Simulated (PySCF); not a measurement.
# One shape, several levels: InH2F (SMILES [F][InH2])

Wanted: a comparison of 6 runs (B2PLYP/STO-3G, SVWN5/STO-3G, r2SCAN/STO-3G, BCCD(T)/STO-3G, CCSDT(Q)/STO-3G, NEVPT2(2,2)/STO-3G) of InH2F. Input form: a Python script.

Program for the calculation: PySCF 2.14.0.

2 further runs of the same task are left out: 2 set aside as unsound or not needed.

## (1) The molecule

The species is InH2F (4 atoms), meant as a singlet with charge 0. As SMILES, `[F][InH2]`. The shape is that of a PBE0-D4/def2-TZVP optimisation.

Bond lengths: F1–In2 1.961 Å, In2–H3 1.702 Å, In2–H4 1.702 Å. Angles: F1–In2–H3 110.4°, F1–In2–H4 110.4°, H3–In2–H4 139.2°.

## (2) The energy at B2PLYP/STO-3G (run 1)

job.py

```python
# [F][InH2]
from pyscf import gto, dft, mp

system = gto.M(
    atom='''
F       -1.631800      -0.629400       0.188600
In       0.194400       0.052300      -0.026300
H        1.304300      -0.965100       0.767900
H        0.188600       1.481900      -0.950400
''',
    basis='sto-3g',
    verbose=3,
    max_memory=1860,
)

myscf = dft.RKS(system)
myscf.xc = '0.53*HF + 0.47*B88, 0.73*LYP'
myscf.grids.level = 5
myscf.conv_tol = 1e-10
myscf.kernel()
if not myscf.converged:
    myscf = myscf.newton().run(myscf.mo_coeff, myscf.mo_occ)

pt = mp.MP2(myscf, frozen=19).run()
energy = myscf.e_tot + 0.27 * pt.e_corr
print('PT2 part  %.8f' % (0.27 * pt.e_corr))
print('Final energy', energy)
```

On the command line:

```
$ OMP_NUM_THREADS=1 python job.py
```

The program printed:

```text
converged SCF energy = -5783.83131015402
E(RMP2) = -5783.91647610893  E_corr = -0.0851659549078835
E(SCS-RMP2) = -5783.92180091649  E_corr = -0.0904907624633891
PT2 part  -0.02299481
Final energy -5783.8543049618465
```

Wall time 4.2 s (1 thread of Arm Neoverse V1, shared host); peak memory 0.26 GiB.

## (3) A single-point energy at SVWN5/STO-3G (run 2)

input.xyz

```xyz
4
FH2In
F     -1.631800    -0.629400     0.188600
In     0.194400     0.052300    -0.026300
H      1.304300    -0.965100     0.767900
H      0.188600     1.481900    -0.950400
```

calc.py

```python
# [F][InH2]
from pyscf import gto, dft

system = gto.M(
    atom='input.xyz',
    verbose=4,
    charge=0,
    spin=0,
    basis='sto-3g',
    max_memory=1860,
)

mf = dft.RKS(system)
mf.xc = 'svwn'
mf.grids.level = 5
mf.conv_tol = 1e-10
mf.kernel()
if not mf.converged:
    mf = mf.newton().run(mf.mo_coeff, mf.mo_occ)

e_final = mf.e_tot
print('E(%s) = %.9f' % ('SVWN5', e_final))
```

On the command line:

```
$ OMP_NUM_THREADS=1 python calc.py
```

The program printed:

```text
PySCF version 2.14.0

[INPUT] num. atoms = 4
[INPUT] num. electrons = 60
[INPUT] charge = 0
[INPUT] spin (= nelec alpha-beta = 2S) = 0
[INPUT] symmetry False subgroup None
[INPUT] Mole.unit = angstrom
[INPUT] Symbol           X                Y                Z      unit          X                Y                Z       unit  Magmom
[INPUT]  1 F     -1.631800000000  -0.629400000000   0.188600000000 AA   -3.083655090065  -1.189393622801   0.356402347093 Bohr   0.0
[INPUT]  2 In     0.194400000000   0.052300000000  -0.026300000000 AA    0.367362758615   0.098832676315  -0.049699797076 Bohr   0.0
[INPUT]  3 H      1.304300000000  -0.965100000000   0.767900000000 AA    2.464769784270  -1.823774682818   1.451120691054 Bohr   0.0
[INPUT]  4 H      0.188600000000   1.481900000000  -0.950400000000 AA    0.356402347093   2.800385143993  -1.795995708787 Bohr   0.0

nuclear repulsion = 152.79176679111
number of shells = 16
number of NR pGTOs = 102
number of NR cGTOs = 34
basis = sto-3g
ecp = {}

******** <class 'pyscf.dft.rks.RKS'> ********
method = RKS
initial guess = minao
damping factor = 0
level_shift factor = 0
DIIS = <class 'pyscf.scf.diis.CDIIS'>
diis_start_cycle = 1
diis_space = 8
diis_damp = 0
SCF conv_tol = 1e-10
SCF conv_tol_grad = None
SCF max_cycles = 50
direct_scf = True
direct_scf_tol = 1e-13
XC library pyscf.dft.libxc version 7.0.0
    S. Lehtola, C. Steigemann, M. J.T. Oliveira, and M. A.L. Marques.,  SoftwareX 7, 1–5 (2018)
XC functionals = svwn
    P. A. M. Dirac.,  Math. Proc. Cambridge Philos. Soc. 26, 376 (1930)
    F. Bloch.,  Z. Phys. 57, 545 (1929)
    S. H. Vosko, L. Wilk, and M. Nusair.,  Can. J. Phys. 58, 1200 (1980)
radial grids:
    Treutler-Ahlrichs [JCP 102, 346 (1995); DOI:10.1063/1.469408] (M4) radial grids

becke partition: Becke, JCP 88, 2547 (1988); DOI:10.1063/1.454033
pruning grids: <function nwchem_prune>
grids dens level: 5
symmetrized grids: False
atomic radii adjust function: <function treutler_atomic_radii_adjust>
small_rho_cutoff = 0
Set gradient conv threshold to 1e-05
Initial guess from minao.
tot grids = 138288
init E= -5763.3284110325
  HOMO = -0.588795207262044  LUMO = -0.38985567374176  gap/eV = 5.41342
cycle= 1 E= -5778.0514666469  delta_E= -14.7  |g|= 0.424  |ddm|= 2.23
  HOMO = 0.11782020970254  LUMO = 0.152947314692765  gap/eV = 0.95586
cycle= 2 E= -5776.59070954747  delta_E= 1.46  |g|= 2.03  |ddm|= 3.27
  HOMO = -0.0309468375837114  LUMO = 0.0663416153002299  gap/eV = 2.64735
cycle= 3 E= -5778.12722254903  delta_E= -1.54  |g|= 0.218  |ddm|= 2.52
  HOMO = -0.0680597552225023  LUMO = 0.0395189461689304  gap/eV = 2.92737
cycle= 4 E= -5778.14509423268  delta_E= -0.0179  |g|= 0.0958  |ddm|= 0.606
  HOMO = -0.0746399081332028  LUMO = 0.0399754001407195  gap/eV = 3.11884
cycle= 5 E= -5778.14890689224  delta_E= -0.00381  |g|= 0.00694  |ddm|= 0.141
  HOMO = -0.0751341795559417  LUMO = 0.0404684045512471  gap/eV = 3.14571
cycle= 6 E= -5778.14892762441  delta_E= -2.07e-05  |g|= 0.00204  |ddm|= 0.0167
  HOMO = -0.0750004574010707  LUMO = 0.0405411420485153  gap/eV = 3.14405
cycle= 7 E= -5778.14892950398  delta_E= -1.88e-06  |g|= 0.000295  |ddm|= 0.00331
  HOMO = -0.0749625311635875  LUMO = 0.0405445469875659  gap/eV = 3.14311
cycle= 8 E= -5778.1489295463  delta_E= -4.23e-08  |g|= 8.53e-06  |ddm|= 0.000551
  HOMO = -0.0749638176611295  LUMO = 0.0405444157911815  gap/eV = 3.14314
cycle= 9 E= -5778.14892954634  delta_E= -3.82e-11  |g|= 1.97e-06  |ddm|= 1.77e-05
  HOMO = -0.0749649329582326  LUMO = 0.0405442804908524  gap/eV = 3.14317
Extra cycle  E= -5778.14892954631  delta_E= 2.55e-11  |g|= 6.98e-06  |ddm|= 1.49e-05
converged SCF energy = -5778.14892954631
E(SVWN5) = -5778.148929546
```

Wall time 2.4 s (1 thread of Arm Neoverse V1, shared host); peak memory 0.15 GiB.

Run 3 isn't shown in full; the table further down has it.

## (4) The energy at BCCD(T)/STO-3G (run 4)

start.xyz

```xyz
4

F     -1.631800    -0.629400     0.188600
In     0.194400     0.052300    -0.026300
H      1.304300    -0.965100     0.767900
H      0.188600     1.481900    -0.950400
```

run.py

```python
from pyscf import gto, scf, cc
from pyscf.cc.bccd import bccd_kernel_

mol = gto.M(
    atom='start.xyz',
    charge=0,
    verbose=4,
    basis='sto-3g',
    spin=0,
    max_memory=1860,
)

myscf = scf.RHF(mol)
myscf.conv_tol = 1e-10
myscf.kernel()
if not myscf.converged:
    myscf = myscf.newton().run(myscf.mo_coeff, myscf.mo_occ)

mycc = cc.CCSD(myscf, frozen=19).run()
mycc = bccd_kernel_(mycc, diis=True)
e_t = mycc.ccsd_t()
e_final = mycc.e_tot + e_t
print('E(%s) = %.9f' % ('BCCD(T)', e_final))
```

On the command line:

```
$ OMP_NUM_THREADS=1 python run.py
```

The program printed:

```text
PySCF version 2.14.0

[INPUT] num. atoms = 4
[INPUT] num. electrons = 60
[INPUT] charge = 0
[INPUT] spin (= nelec alpha-beta = 2S) = 0
[INPUT] symmetry False subgroup None
[INPUT] Mole.unit = angstrom
[INPUT] Symbol           X                Y                Z      unit          X                Y                Z       unit  Magmom
[INPUT]  1 F     -1.631800000000  -0.629400000000   0.188600000000 AA   -3.083655090065  -1.189393622801   0.356402347093 Bohr   0.0
[INPUT]  2 In     0.194400000000   0.052300000000  -0.026300000000 AA    0.367362758615   0.098832676315  -0.049699797076 Bohr   0.0
[INPUT]  3 H      1.304300000000  -0.965100000000   0.767900000000 AA    2.464769784270  -1.823774682818   1.451120691054 Bohr   0.0
[INPUT]  4 H      0.188600000000   1.481900000000  -0.950400000000 AA    0.356402347093   2.800385143993  -1.795995708787 Bohr   0.0

nuclear repulsion = 152.79176679111
number of shells = 16
number of NR pGTOs = 102
number of NR cGTOs = 34
basis = sto-3g
ecp = {}

[... 39 lines left out ...]
converged SCF energy = -5782.05528590424
[... 12 lines left out ...]
Init t2, MP2 energy = -5782.10654383743  E_corr(MP2) -0.051257933193206
[... 12 lines left out ...]
CCSD converged
[... 28 lines left out ...]
CCSD converged
[... 25 lines left out ...]
CCSD converged
[... 22 lines left out ...]
CCSD converged
[... 3 lines left out ...]
******** <class 'pyscf.cc.ccsd.CCSD'> ********
CC2 = 0
CCSD nocc = 11, nmo = 15
frozen orbitals 19
max_cycle = 50
direct = 0
conv_tol = 1e-07
conv_tol_normt = 1e-05
diis_space = 6
diis_start_cycle = 0
diis_start_energy_diff = 1e+09
Init E_corr(CCSD) = -0.0743223320670619
cycle = 1  E_corr(CCSD) = -0.0743248511352873  dE = -2.51906823e-06  norm(t1,t2) = 3.51802e-05
cycle = 2  E_corr(CCSD) = -0.0743234155045441  dE = 1.43563074e-06  norm(t1,t2) = 1.04754e-05
cycle = 3  E_corr(CCSD) = -0.0743239511729  dE = -5.35668356e-07  norm(t1,t2) = 5.83749e-06
cycle = 4  E_corr(CCSD) = -0.0743237208629098  dE = 2.3030999e-07  norm(t1,t2) = 2.31561e-06
cycle = 5  E_corr(CCSD) = -0.0743237471610701  dE = -2.62981603e-08  norm(t1,t2) = 1.14599e-06
CCSD converged
E(CCSD) = -5782.122591304397  E_corr = -0.07432374716107011
BCC iter:    3  E:   -5782.122591304397  dE:    2.904e-07  |t1|:    2.938e-06
CCSD(T) correction = -0.00690772819443001
E(BCCD(T)) = -5782.129499033
```

Run time: 1.2 s. Hardware: 1 thread of Arm Neoverse V1, shared host; peak memory 0.1 GiB.

Run 5 isn't shown in full; the table further down has it.

## (5) A single-point energy at NEVPT2(2,2)/STO-3G (run 6)

run.py

```python
import numpy
from pyscf import gto, scf, mp, mcscf, mrpt

mol = gto.M(
    atom='''
F     -3.083655    -1.189394     0.356402
In     0.367363     0.098833    -0.049700
H      2.464770    -1.823775     1.451121
H      0.356402     2.800385    -1.795996
''',
    verbose=4,
    basis='sto-3g',
    unit='bohr',
    max_memory=1860,
)

hf = scf.RHF(mol)
hf.conv_tol = 1e-10
hf.kernel()
if not hf.converged:
    hf = hf.newton().run(hf.mo_coeff, hf.mo_occ)

pt = mp.MP2(scf.addons.convert_to_uhf(hf)).run()
noons, natorbs = mcscf.addons.make_natural_orbitals(pt)
print('natural occupations', numpy.round(noons[:40], 4))
cas = mcscf.CASSCF(hf, 2, 2)
cas.fix_spin_(ss=0.0)
cas.natorb = True
cas.kernel(natorbs)
e_pt2 = mrpt.NEVPT(cas).kernel()
energy = cas.e_tot + e_pt2
print('Final energy', energy)
```

On the command line:

```
$ OMP_NUM_THREADS=1 python run.py
```

The program printed:

```text
PySCF version 2.14.0

[INPUT] num. atoms = 4
[INPUT] num. electrons = 60
[INPUT] charge = 0
[INPUT] spin (= nelec alpha-beta = 2S) = 0
[INPUT] symmetry False subgroup None
[INPUT] Mole.unit = bohr
[INPUT] Symbol           X                Y                Z      unit          X                Y                Z       unit  Magmom
[INPUT]  1 F     -1.631799952340  -0.629400199605   0.188599816326 AA   -3.083655000000  -1.189394000000   0.356402000000 Bohr   0.0
[INPUT]  2 In     0.194400127735   0.052300171287  -0.026300107383 AA    0.367363000000   0.098833000000  -0.049700000000 Bohr   0.0
[INPUT]  3 H      1.304300114159  -0.965100167846   0.767900163487 AA    2.464770000000  -1.823775000000   1.451121000000 Bohr   0.0
[INPUT]  4 H      0.188599816326   1.481899923802  -0.950400154103 AA    0.356402000000   2.800385000000  -1.795996000000 Bohr   0.0

nuclear repulsion = 152.791753657248
number of shells = 16
number of NR pGTOs = 102
number of NR cGTOs = 34
basis = sto-3g
ecp = {}

[... 39 lines left out ...]
converged SCF energy = -5782.05528587554
[... 34 lines left out ...]
sorting_mo_energy = False
[... 26 lines left out ...]
1-step CASSCF converged in   6 macro ( 74 JK  18 micro) steps
[... 2 lines left out ...]
Natural orbital (expansion on meta-Lowdin AOs) in CAS space
[... 9 lines left out ...]
CASSCF energy = -5782.07377514353
[... 2 lines left out ...]
******** <class 'pyscf.mrpt.nevpt2.NEVPT'> ********
NEVPT2 (1e+1e, 2o), ncore = 29, nvir = 3
root = 0
Natural occ [1.96336298 0.03663702]
Natural orbital (expansion on meta-Lowdin AOs) in CAS space
               #1        #2
0 F 1s           0.00170   0.00355
0 F 2s           0.05558  -0.20482
0 F 2px          0.77778  -0.48521
[... 30 lines of this table left out ...]
3 H 1s          -0.09619  -0.11397
<CAS-nat-orb|mo-hf>  30     30       0.88766801
<CAS-nat-orb|mo-hf>  31     32       0.54322082
<CAS-nat-orb|mo-hf>  31     33      -0.83883026
Sr    (-1)',   E = 0.00000000000007
Si    (+1)',   E = -0.00000000000142
Sijrs (0)  ,   E = -0.02209578688807
Sijr  (+1) ,   E = -0.00244978898149
Srsi  (-1) ,   E = -0.00124234156712
Srs   (-2) ,   E = -0.00003386575739
Sij   (+2) ,   E = -0.00080122785610
Sir   (0)' ,   E = -0.01044304524265
Nevpt2 Energy = -0.037066056294164
Final energy -5782.110841199822
```

It took 1.4 s on 1 thread of Arm Neoverse V1, shared host; peak memory 0.12 GiB.

## (6) All runs side by side

| run | level | frozen core orbitals | integration grid | energy (Eh) | dipole moment (D) of the reference | HOMO energy (eV) | LUMO energy (eV) | wall time |
| --- | --- | --- | --- | --- | --- | --- | --- | --- |
| 1 | B2PLYP/STO-3G | 19 | 5 | -5783.854305 | 1.13 | -5.64 | 3.58 | 4.2 s |
| 2 | SVWN5/STO-3G | – | 5 | -5778.148930 | 0.19 | -2.04 | 1.10 | 2.4 s |
| 3 | r2SCAN/STO-3G | – | 5 | -5784.600715 | 0.47 | -2.34 | 1.56 | 5.7 s |
| 4 | BCCD(T)/STO-3G | 19 | – | -5782.129499 | – | – | – | 1.2 s |
| 5 | CCSDT(Q)/STO-3G | 19 | – | -5782.131317 | 1.77 | -8.41 | 5.95 | 5.4 s |
| 6 | NEVPT2(2,2)/STO-3G | – | – | -5782.110841 | 1.77 | -8.41 | 5.95 | 1.4 s |

## (7) Outcome

| quantity | value |
| --- | --- |
| run 6: total energy | -5782.11084 Eh |
| run 6: dipole moment (Hartree–Fock density) | 1.77 D |
| run 6: HOMO energy (Hartree–Fock orbitals) | -8.41 eV |
| run 6: LUMO energy (Hartree–Fock orbitals) | 5.95 eV |
| run 6: HOMO–LUMO gap (Hartree–Fock orbitals) | 14.36 eV |

In words: Over runs 1, 2, 3 the dipole moment (its size) runs from 0.19 D (SVWN5/STO-3G) to 1.13 D (B2PLYP/STO-3G). A double hybrid's value is that of its SCF part. Over runs 1, 2, 3 the HOMO–LUMO gap runs from 3.14 eV (SVWN5/STO-3G) to 9.22 eV (B2PLYP/STO-3G). Totals of different functionals can't be ranked against each other. In runs 1, 2, 3, 4, 5, 6 the basis is minimal, so the values are rough. In runs 1, 2, 3, 4, 5, 6 relativity is left out where basis or elements ask for it. All runs together took 20 s, the longest 5.7 s.
